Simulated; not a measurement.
# InSe: response to strain

InSe is deformed so: equal xy, yz and zx engineering shear strains of -2 %. What stress and forces result, by LAPW, PAW and all-electron datasets made for the crystal?

Method: DFT PBE, scalar-relativistic.

## Step 1: The system as given

The structure is monoclinic, space group C2/m (No. 12). Conventional cell: a = 11.736 Å, b = 4.110 Å, c = 4.610 Å, α = 90.00°, β = 110.30°, γ = 90.00°. In (site symmetry m) is surrounded by 3 Se at 2.58 to 2.78 Å and 1 In at 2.74 Å. Se (site symmetry m) has 3 In at 2.58 to 2.78 Å as nearest neighbours.

Structure file:

```xyz
4
Lattice="5.8679 -2.0550 0.0000 5.8679 2.0550 0.0000 -1.5994 0.0000 4.3237" Properties=species:S:1:pos:R:3 pbc="T T T"
In   10.3665    0.0000    0.0216
In   -0.2301    0.0000    4.3020
Se    6.7188    0.0000    2.7758
Se    3.4176    0.0000    1.5479
```

Atoms are numbered in the order of the input: In1, In2, Se3, Se4.

## Step 2: After the deformation

Space group C2/m before, P-1 after.

## Step 3: Full-potential LAPW

File input.yaml:

```yaml
crystal:
  lattice:
    - [5.8884526766, -2.1136790268, -0.0381290268]
    - [5.8473526766, 1.9963209732, -0.0792290268]
    - [-1.6426522603, -0.0272424071, 4.3396505634]
  atoms:
    - { symbol: In, position: [0.884, 0.884, 0.005] }
    - { symbol: In, position: [0.116, 0.116, 0.995] }
    - { symbol: Se, position: [0.66, 0.66, 0.642] }
    - { symbol: Se, position: [0.34, 0.34, 0.358] }
kpoints:
  mp_grid: { grid: [7, 7, 6] }
  band_path:
    path:
      - [0.0, 0.0, 0.0]
      - [0.0, 0.0, 0.5]
      - [0.5, 0.0, 0.0]
      - [0.0, 0.0, 0.0]
      - [0.5, 0.5, 0.0]
      - [0.0, 0.5, -0.5]
      - [0.0, 0.0, 0.0]
      - [0.0, 0.5, 0.0]
      - [0.5, 0.5, -0.5]
    npoints: 5
scf:
  occupations: { method: fermi_dirac, width: 0.02 }
hamiltonian:
  xc: pbe
  pseudopotentials: { kind: all_electron, lapw: { basis_error: 0.0005 } }
output:
  forces: true
  stress: true
  eigenvalues: true
```

The run is started by

```bash
> dft run input.yaml --threads 1 --pin off --max-ram 4096MiB --backend cpu --events-out ev --progress --plain --runs-dir out
```

Standard output:

```text
LAPW: plane waves up to 9.139 Å⁻¹, error target 5.0e-4 eV per atom; small_component_spin mean_spin; Se in spheres of 1.234 Å, 24 of its electrons in bands, Dirac shells []; In in spheres of 1.322 Å, 21 of its electrons in bands, Dirac shells []
Engine: dft
Pseudopotentials: kind: all_electron
Pseudopotential: In, LAPW, valence charge 21, Koelling and Harmon's equation, gaussian nucleus
Pseudopotential: Se, LAPW, valence charge 24, Koelling and Harmon's equation, gaussian nucleus
Functional definition: PBE
  parameter kappa = 0.804
  parameter beta = 0.06672455060314922
  exchange = pbe_x(kappa = kappa, mu = beta*pi^2/3)
  correlation = pbe_c(beta = beta)
Crystal: 4 atoms, lattice volume = 104.242 Å³
Basis set: ecut = 318.1937248455056 eV, 1329 PW (Γ), FFT grids on a1−a2, a2, a3, exchange–correlation at level 2
Bands: 54, of which v1, the nominal top of the filled ones, is band 45 counted from 1 (44 counted from 0)
Symmetry: 2 space group operations
Space group: P-1 (ITA 2), of the structure as read, at distance tolerance 4.7e-5 Å
k-points: 148 of 294
Non-local potential: In, projectors of the file, none
Non-local potential: Se, projectors of the file, none
Initial density: superposition of atomic densities (chi_scale 0.1, normalization cell, long waves kept (reshape's long-wave potential 0.04 eV rms))
Initial wavefunctions: plane waves of lowest kinetic energy (no species holds an atomic orbital)
Functional: x = pbe(κ = 0.804, μ = 0.2195149727645171), c = pbe(β = 0.06672455060314922)
iter 1 solved again at ethr=1.80e-3 eV; its pass at ethr=1.00e-1 eV (dr2=1.62e0 eV) is discarded
SCF iter   1: F=—  HF=-452345.500845 eV  |F-HF|=—  |Δ(HF+E_count)|=         —  Δρ=2.80e-2  dr2=1.62e0  ethr=1.80e-3  ⟨swp⟩=2.0  Hψ=50308  notcnv=0
preconditioner: auto → Resta (q_TF=auto, 2.662 Å⁻¹)  ε∞=3.2  [insulator: Δε(μ)=1.314 eV  Ē_g=14.975 eV  σ=0.020 eV  W_gap=1.00  n_scr=32 (ndim 8)  ℏωp=22.4 eV  f_vac=0.044  D(μ)=0.00/eV (n_scr^D=0)  ε∞_Penn≈3.2]
SCF iter   2: F=—  HF=-452345.038425 eV  |F-HF|=—  |Δ(HF+E_count)|=   4.62e-1  Δρ=1.31e-2  dr2=2.67e-1  ethr=1.80e-3  ⟨swp⟩=2.4  Hψ=24281  notcnv=0
SCF iter   3: F=—  HF=-452345.002775 eV  |F-HF|=—  |Δ(HF+E_count)|=   3.56e-2  Δρ=6.04e-3  dr2=5.37e-2  ethr=2.96e-4  ⟨swp⟩=2.0  Hψ=24244  notcnv=0
iter 4 solved again at ethr=2.70e-6 eV; its pass at ethr=5.97e-5 eV (dr2=2.43e-3 eV) is discarded
SCF iter   4: F=—  HF=-452345.003768 eV  |F-HF|=—  |Δ(HF+E_count)|=         —  Δρ=1.44e-3  dr2=2.43e-3  ethr=2.70e-6  ⟨swp⟩=2.0  Hψ=40566  notcnv=0
the basis was enlarged: its passes take 687.3 KiB over the memory plan, 1 of 1 planned eigensolver slots
SCF iter   5: F=—  HF=-452345.003045 eV  |F-HF|=—  |Δ(HF+E_count)|=   7.23e-4  Δρ=3.67e-4  dr2=1.56e-4  ethr=2.70e-6  ⟨swp⟩=3.0  Hψ=24427  notcnv=0
SCF iter   6: F=—  HF=-452345.003263 eV  |F-HF|=—  |Δ(HF+E_count)|=   2.18e-4  Δρ=9.32e-5  dr2=1.11e-5  ethr=1.74e-7  ⟨swp⟩=3.0  Hψ=24140  notcnv=0
SCF iter   7: F=—  HF=-452345.003280 eV  |F-HF|=—  |Δ(HF+E_count)|=   1.69e-5  Δρ=4.20e-5  dr2=2.79e-6  ethr=1.23e-8  ⟨swp⟩=3.0  Hψ=24039  notcnv=0
SCF iter   8: F=—  HF=-452345.003282 eV  |F-HF|=—  |Δ(HF+E_count)|=   2.00e-6  Δρ=1.32e-5  dr2=2.77e-7  ethr=3.09e-9  ⟨swp⟩=3.0  Hψ=24132  notcnv=0
SCF iter   9: F=-452345.003282 eV  HF=-452345.003282 eV  |F-HF|=1.28e-8  |Δ(HF+E_count)|=   2.52e-7  Δρ=5.29e-6  dr2=4.08e-8  ethr=3.08e-10  ⟨swp⟩=3.0  Hψ=24064  notcnv=0
SCF 1 converged in 9 iterations: F = -452345.003282 eV  dr2 = 4.08e-8
NSCF: frozen V_eff on 41 k-points
SCF converged after 9 iterations
Free energy (F): -452345.003282 eV
Harris-Foulkes:  -452345.003282 eV  (|F-HF|=1.28e-8)
Internal energy: -452345.003282 eV  (E = F + TS)
E sigma→0 (E₀):  -452345.003282 eV
Fermi energy:    10.907279 eV
--- Per-component energies (eV) ---
  E_band       = -4320.272227
  E_kinetic    = 471366.163749
  E_xc         = -13498.759480
  E_electrostatic = -910212.407551  (all electrons and nuclei)
  E_smearing   = -0.000000  (= −TS)
  E_closure    = 0.000000  (closes the sum)
  E_atoms      = -452331.196338  (free atoms, spherical and without spin; not in F)
  Σ components = -452345.003282   (vs F -452345.003282, Δ=0.00e0)
  Basis errors (estimates in eV, not in F): energy 2.5e-4 per atom: plane waves 2.3e-4 (1.3e-4 summed), levels above the bands 1.1e-169, relativity 1.6e-8, radial functions 2.3e-5, core shells 7.0e-7; eigenvalues (radial functions only) 4.2e-7; not estimated: angular momenta, meshes, grids; target (lapw.basis_error) 5.0e-4; muffin-tin radii Se 1.234 Å, In 1.322 Å
--- Forces (eV/Å), atoms counted from 1 ---
  atom   1  In    -0.01583102    -0.02515957     0.62559378
  atom   2  In     0.01583102     0.02515957    -0.62559378
  atom   3  Se    -0.91668118    -0.07831996    -0.25404183
  atom   4  Se     0.91668118     0.07831996     0.25404183
  max |Σ_I F_I| component: 0.00e0 eV/Å
--- Stress (GPa, compression-positive) ---
        5.883999       0.251854       3.372646
        0.251854       1.078345       0.410705
        3.372646       0.410705       2.625419
  P = ⅓ Tr σ = 3.1959 GPa (31.959 kbar)
--- Band table (eV; the first three rows and the last of 148) ---
  k-point 0: bands = ["-197.0225", "-197.0225", "-136.5172", "-136.5172", "-136.4790", "-136.4790", "-136.4717", "-136.4717", "-104.7954", "-104.7933", "-63.3004", "-63.2983", "-63.2952", "-63.2944", "-63.2616", "-63.2328", "-36.7280", "-36.7275", "-36.7168", "-36.7164", "-36.7130", "-36.7126", "-36.6834", "-36.6828", "-36.6813", "-36.6811", "-4.3105", "-4.2610", "-3.9538", "-3.9379", "-3.8889", "-3.8834", "-3.8634", "-3.7996", "-3.7757", "-3.6183", "-3.0153", "-1.0104", "5.7976", "6.3269", "6.3907", "7.5776", "8.1814", "8.6611", "9.3221", "13.2324", "13.9667", "14.8052", "14.9823", "15.7303", "15.9200", "17.4305", "19.1929", "20.2730"]
  k-point 1: bands = ["-197.0225", "-197.0225", "-136.5172", "-136.5172", "-136.4790", "-136.4790", "-136.4717", "-136.4717", "-104.7954", "-104.7933", "-63.3004", "-63.2983", "-63.2952", "-63.2944", "-63.2616", "-63.2328", "-36.7280", "-36.7274", "-36.7168", "-36.7164", "-36.7130", "-36.7126", "-36.6834", "-36.6828", "-36.6813", "-36.6811", "-4.3135", "-4.2623", "-3.9546", "-3.9298", "-3.8892", "-3.8866", "-3.8645", "-3.7929", "-3.7752", "-3.6190", "-2.8881", "-1.1451", "5.1846", "5.9882", "6.6499", "8.1007", "8.2830", "9.3578", "9.3869", "12.8832", "13.0369", "14.4666", "14.9740", "15.9964", "16.9135", "17.4796", "18.4244", "19.5663"]
  k-point 2: bands = ["-197.0225", "-197.0225", "-136.5172", "-136.5172", "-136.4790", "-136.4790", "-136.4717", "-136.4717", "-104.7954", "-104.7933", "-63.3004", "-63.2983", "-63.2952", "-63.2944", "-63.2616", "-63.2328", "-36.7281", "-36.7274", "-36.7168", "-36.7164", "-36.7129", "-36.7127", "-36.6833", "-36.6829", "-36.6812", "-36.6811", "-4.3173", "-4.2651", "-3.9562", "-3.9177", "-3.8923", "-3.8873", "-3.8676", "-3.7821", "-3.7741", "-3.6194", "-2.5350", "-1.5104", "4.4449", "5.4110", "7.4465", "8.5690", "8.9667", "9.4147", "9.9874", "11.9638", "12.3950", "13.9052", "14.9707", "16.5426", "16.7384", "17.2308", "18.2475", "19.5519"]
  k-point 147: bands = ["-197.0225", "-197.0225", "-136.5172", "-136.5172", "-136.4790", "-136.4790", "-136.4717", "-136.4717", "-104.7954", "-104.7933", "-63.3006", "-63.2984", "-63.2951", "-63.2944", "-63.2614", "-63.2330", "-36.7281", "-36.7273", "-36.7168", "-36.7165", "-36.7131", "-36.7125", "-36.6832", "-36.6830", "-36.6811", "-36.6810", "-4.3259", "-4.2102", "-4.0565", "-4.0124", "-3.9081", "-3.8850", "-3.8382", "-3.8072", "-3.7565", "-3.5812", "-1.7941", "-1.6007", "4.0507", "5.6533", "7.0053", "8.2105", "8.4363", "9.0484", "9.4496", "11.9075", "12.6660", "13.9965", "14.5574", "15.6999", "15.8315", "16.4640", "18.7608", "19.5835"]
```

Run time: 2.1 min. Hardware: 1 thread of Intel Xeon 6975P-C (Granite Rapids), shared host; peak memory 1.7 GiB.

Read from it: pressure 3.20 GPa; gap 1.00 eV; largest force 0.954 eV/Å.

## Step 4: PAW with frozen cores

File input.yaml:

```yaml
crystal:
  lattice:
    - [5.8884526766, -2.1136790268, -0.0381290268]
    - [5.8473526766, 1.9963209732, -0.0792290268]
    - [-1.6426522603, -0.0272424071, 4.3396505634]
  atoms:
    - { symbol: In, position: [0.884, 0.884, 0.005] }
    - { symbol: In, position: [0.116, 0.116, 0.995] }
    - { symbol: Se, position: [0.66, 0.66, 0.642] }
    - { symbol: Se, position: [0.34, 0.34, 0.358] }
kpoints:
  mp_grid: { grid: [7, 7, 6] }
scf:
  occupations: { method: fermi_dirac, width: 0.02 }
hamiltonian:
  xc: pbe
  pseudopotentials: { kind: paw }
output:
  forces: true
  stress: true
  eigenvalues: true
  efg: { contact_densities: true }
```

The run is started by

```bash
> dft run input.yaml --threads 1 --pin off --max-ram 4096MiB --backend cpu --events-out ev --progress --plain --runs-dir out
```

Standard output (excerpt; [...] marks lines left out):

```text
In: output.efg is read without spin–orbit coupling, which moves field gradients at and beside such atoms by some per cent and up to a factor of two; PAW files take it under magnetization.noncollinear and magnetization.spin_orbit
[...]
Pseudopotentials: kind: paw
Pseudopotential: In, paw, valence charge 13, recommended cutoff 420 eV (normal)
Pseudopotential: Se, paw, valence charge 16, recommended cutoff 420 eV (normal)
Functional definition: PBE
[...]
Crystal: 4 atoms, lattice volume = 104.242 Å³
Basis set: ecut = 420 eV, 2043 PW (Γ), exchange–correlation on 90×90×64 points (8 copies of the dense FFT grid, shifted against one another)
Bands: 35, of which v1, the nominal top of the filled ones, is band 29 counted from 1 (28 counted from 0)
Symmetry: 2 space group operations
Space group: P-1 (ITA 2), of the structure as read, at distance tolerance 4.7e-5 Å
k-points: 148 of 294
[...]
--- Stress (GPa, compression-positive) ---
        5.876426       0.252206       3.373580
        0.252206       1.072068       0.410987
        3.373579       0.410987       2.619782
  P = ⅓ Tr σ = 3.1894 GPa (31.894 kbar)
--- PAW observables at the nuclei: V_zz in 10²¹ V/m², potentials from the cell's mean, atoms counted from 1 ---
  atom   1  In V_zz =   -19.486492   η = 0.1098   by run symmetry: allowed
            electrostatic potential = -7937.552539 V   contact ρ = 1133028.171355 e/Å³
  atom   2  In V_zz =   -19.486492   η = 0.1098   by run symmetry: allowed
            electrostatic potential = -7937.552539 V   contact ρ = 1133028.171355 e/Å³
  atom   3  Se V_zz =    +8.326175   η = 0.3378   by run symmetry: allowed
            electrostatic potential = -4711.677612 V   contact ρ = 262886.641483 e/Å³
  atom   4  Se V_zz =    +8.326175   η = 0.3378   by run symmetry: allowed
            electrostatic potential = -4711.677612 V   contact ρ = 262886.641483 e/Å³
--- Band table (eV; the first three rows and the last of 148) ---
[...]
```

Wall time 15 s (1 thread of Intel Xeon 6975P-C (Granite Rapids), shared host); peak memory 0.73 GiB.

Result: pressure 3.19 GPa; gap on the k mesh 1.03 eV; largest force 0.954 eV/Å; Vzz In1 -19.49 (η = 0.11), Se3 8.33 (η = 0.34) (10²¹ V/m²).

(Part 1 of 2 ends here.)
